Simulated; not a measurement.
# Zn(CCH)2 (C4H2Zn): one molecule under many settings

Aim: run Zn(CCH)2 (C4H2Zn) under a spread of inputs, and see what each costs and gives.

Method: the settings change from run to run; program: unnamed code, Gaussian basis.

## (1) The relaxed structure

The structure was relaxed beforehand with r2SCAN-D4/def2-SVP.

7 atoms, charge 0, spin multiplicity 1.

Atoms are counted from 1 here; the program's logs count them from 0.

Bond lengths: Zn1–C2 1.860 Å, Zn1–C5 1.860 Å, C2–C3 1.224 Å, C3–H4 1.077 Å, C5–C6 1.224 Å, C6–H7 1.077 Å. Angles: C2–Zn1–C5 179.9°, Zn1–C2–C3 179.8°, C2–C3–H4 180.0°, Zn1–C5–C6 179.7°, C5–C6–H7 179.9°.

## (2) revPBE/6-31G

This run has D4 dispersion, relativity set to none.

in.yaml

```yaml
crystal:
  periodic: [false, false, false]
  atoms:
    - {symbol: Zn, position_ang: [0.002702, 0.006285, 0.000023]}
    - {symbol: C, position_ang: [0.003072, -0.004165, 1.859560]}
    - {symbol: C, position_ang: [0.001106, -0.014891, 3.083624]}
    - {symbol: H, position_ang: [-0.000018, -0.023676, 4.160330]}
    - {symbol: C, position_ang: [0.000441, 0.013036, -1.859530]}
    - {symbol: C, position_ang: [-0.001447, 0.012133, -3.083642]}
    - {symbol: H, position_ang: [-0.005836, 0.011288, -4.160376]}
basis:
  gaussian: {orbitals: 6-31G}
hamiltonian: {xc: {name: revPBE}, dispersion: d4, pseudopotentials: {relativity: none}}
scf: {omitted_lower_state_checks: [starts]}
output: {forces: true}
```

Launch:

```console
$ dft run in.yaml --threads 4 --pin off --events-out ev --progress --plain --max-ram 3916MiB
```

The program printed (excerpt; [...] marks lines left out):

```text
Functional definition: revPBE
  name "revPBE"
  cite "Zhang & Yang, Phys. Rev. Lett. 80, 890 (1998) doi:10.1103/PhysRevLett.80.890"
  cite "Perdew, Burke & Ernzerhof, Phys. Rev. Lett. 77, 3865 (1996) doi:10.1103/PhysRevLett.77.3865"
[...]
859 factors; integrals over basis functions are off by at most 2.2e-4 eV
[...]
mean field -52582.72668902 eV, -1932.3795639693 hartree, gradient 5.3e-5 eV, S^2 0.000000; 0 other end points of the search recorded, 0 dependent functions left out
[...]
reference -52582.72673799 eV, -1932.3795657689 hartree; 28, 28 occupied and 41, 41 virtual orbitals, 859 factors
Total energy: -52583.10507086 eV, -1932.3934692455 hartree
Atom 0 at     0.002702     0.006285     0.000023 Å, force    -0.000145    -0.003208    -0.000026 eV/Å
Atom 1 at     0.003072    -0.004165     1.859560 Å, force     0.002275     0.013284    -1.352500 eV/Å
Atom 2 at     0.001106    -0.014891     3.083624 Å, force    -0.002054    -0.012197     1.290310 eV/Å
Atom 3 at    -0.000018    -0.023676     4.160330 Å, force     0.000170     0.001381    -0.090989 eV/Å
Atom 4 at     0.000441     0.013036    -1.859530 Å, force     0.003332     0.002838     1.352467 eV/Å
Atom 5 at    -0.001447     0.012133    -3.083642 Å, force    -0.007505    -0.004381    -1.290270 eV/Å
Atom 6 at    -0.005836     0.011288    -4.160376 Å, force     0.003928     0.002282     0.091009 eV/Å
Dipole moment:    -0.000828    -0.001419    -0.000002 e Å
Checks for a lower state left out: starts
```

Wall time 0.9 s (4 threads of Arm Neoverse V2, shared host).

Largest force 1.353 eV/Å, dipole 0.01 D.

## (3) LC-wPBE/pcseg-2

in.yaml: that of step 2 with these lines changed.

```diff
@@ -11,5 +11,3 @@
 basis:
-  gaussian: {orbitals: 6-31G}
-hamiltonian: {xc: {name: revPBE}, dispersion: d4, pseudopotentials: {relativity: none}}
-scf: {omitted_lower_state_checks: [starts]}
-output: {forces: true}
+  gaussian: {orbitals: pcseg-2}
+hamiltonian: {xc: {name: LC-wPBE}}
```

Launched as before.

The program printed (excerpt; [...] marks lines left out):

```text
Functional definition: LC-wPBE
  name "LC-wPBE"
  cite "Vydrov & Scuseria, J. Chem. Phys. 125, 234109 (2006) doi:10.1063/1.2409292"
  cite "Heyd & Scuseria, J. Chem. Phys. 120, 7274 (2004) doi:10.1063/1.1668634"
  cite "Ernzerhof & Perdew, J. Chem. Phys. 109, 3313 (1998) doi:10.1063/1.476928"
  cite "Perdew, Burke & Ernzerhof, Phys. Rev. Lett. 77, 3865 (1996) doi:10.1103/PhysRevLett.77.3865"
  parent pbe
[...]
1197 factors; their error is unknown
296 factors; integrals over basis functions are off by at most 5.3e-5 eV
[...]
mean field -52589.57077687 eV, -1932.6310795585 hartree, gradient 4.6e-5 eV, S^2 0.000000; 0 other end points of the search recorded, 0 dependent functions left out
reference -52589.57077688 eV, -1932.6310795588 hartree; 28, 28 occupied and 176, 176 virtual orbitals, 1197 factors
Total energy: -52589.57077688 eV, -1932.6310795588 hartree
```

It took 2 s on 4 threads of Arm Neoverse V2, shared host.

## (4) revPBE0/6-31G*

Options: the search for lower states set to off.

in.yaml: that of step 3 with these lines changed.

```diff
@@ -11,3 +11,5 @@
 basis:
-  gaussian: {orbitals: pcseg-2}
-hamiltonian: {xc: {name: LC-wPBE}}
+  gaussian: {orbitals: "6-31G*"}
+hamiltonian: {xc: {name: revPBE0}}
+scf: {lower_state_search: off}
+output: {forces: true}
```

Same command.

The program printed (excerpt; [...] marks lines left out):

```text
Functional definition: revPBE0
  name "revPBE0"
  cite "Zhang & Yang, Phys. Rev. Lett. 80, 890 (1998) doi:10.1103/PhysRevLett.80.890"
  cite "Adamo & Barone, J. Chem. Phys. 110, 6158 (1999) doi:10.1063/1.478522"
  cite "Perdew, Burke & Ernzerhof, Phys. Rev. Lett. 77, 3865 (1996) doi:10.1103/PhysRevLett.77.3865"
[...]
965 factors; integrals over basis functions are off by at most 1.3e-3 eV
[...]
mean field -52582.24187719 eV, -1932.3617474631 hartree, gradient 3.2e-6 eV, S^2 0.000000; 0 other end points of the search recorded, 0 dependent functions left out
[...]
reference -52582.24191477 eV, -1932.3617488442 hartree; 28, 28 occupied and 72, 72 virtual orbitals, 965 factors
Total energy: -52582.24191477 eV, -1932.3617488442 hartree
Atom 0 at     0.002702     0.006285     0.000023 Å, force    -0.000262    -0.003326    -0.000025 eV/Å
Atom 1 at     0.003072    -0.004165     1.859560 Å, force    -0.000179    -0.001691     0.410360 eV/Å
Atom 2 at     0.001106    -0.014891     3.083624 Å, force     0.000295     0.000982    -0.237334 eV/Å
Atom 3 at    -0.000018    -0.023676     4.160330 Å, force     0.000412     0.003032    -0.285364 eV/Å
Atom 4 at     0.000441     0.013036    -1.859530 Å, force     0.000700     0.002180    -0.410461 eV/Å
Atom 5 at    -0.001447     0.012133    -3.083642 Å, force    -0.005747    -0.003724     0.237433 eV/Å
Atom 6 at    -0.005836     0.011288    -4.160376 Å, force     0.004782     0.002547     0.285390 eV/Å
Dipole moment:    -0.000732    -0.001317    -0.000002 e Å
Checks for a lower state left out: stability, starts, cluster_reference, orbital_swaps, neighbouring_geometries, increment
```

It took 1.1 s on 4 threads of Arm Neoverse V2, shared host.

Largest force 0.410 eV/Å, dipole 0.01 D.

## (5) The runs in one table

| level | charge | multiplicity | geometry | functions | energy (eV) | time |
| --- | --- | --- | --- | --- | --- | --- |
| revPBE/6-31G | 0 | 1 | relaxed | 69 | -52583.105 | 0.9 s |
| LC-wPBE/pcseg-2 | 0 | 1 | relaxed | 204 | -52589.571 | 2 s |
| revPBE0/6-31G* | 0 | 1 | relaxed | 100 | -52582.242 | 1.1 s |

## (6) What came out

| quantity | value |
| --- | --- |
| runs | 3 |
| quickest | revPBE/6-31G, 0.9 s |
| slowest | LC-wPBE/pcseg-2, 2 s |
| spread of total energies, same state and geometry | 7.3 eV |
| dipole, same state and geometry | 0.01 to 0.01 D |

What this shows: LC-wPBE/pcseg-2 took 2 times as long as revPBE/6-31G. The jobs differ in tasks and options as well as level. The totals spread over 7 eV; they can't be compared across methods or bases. At the r2SCAN-D4/def2-SVP geometry and in the same state, the sound runs without point charges leave forces up to 1.35 eV/Å (revPBE/6-31G).
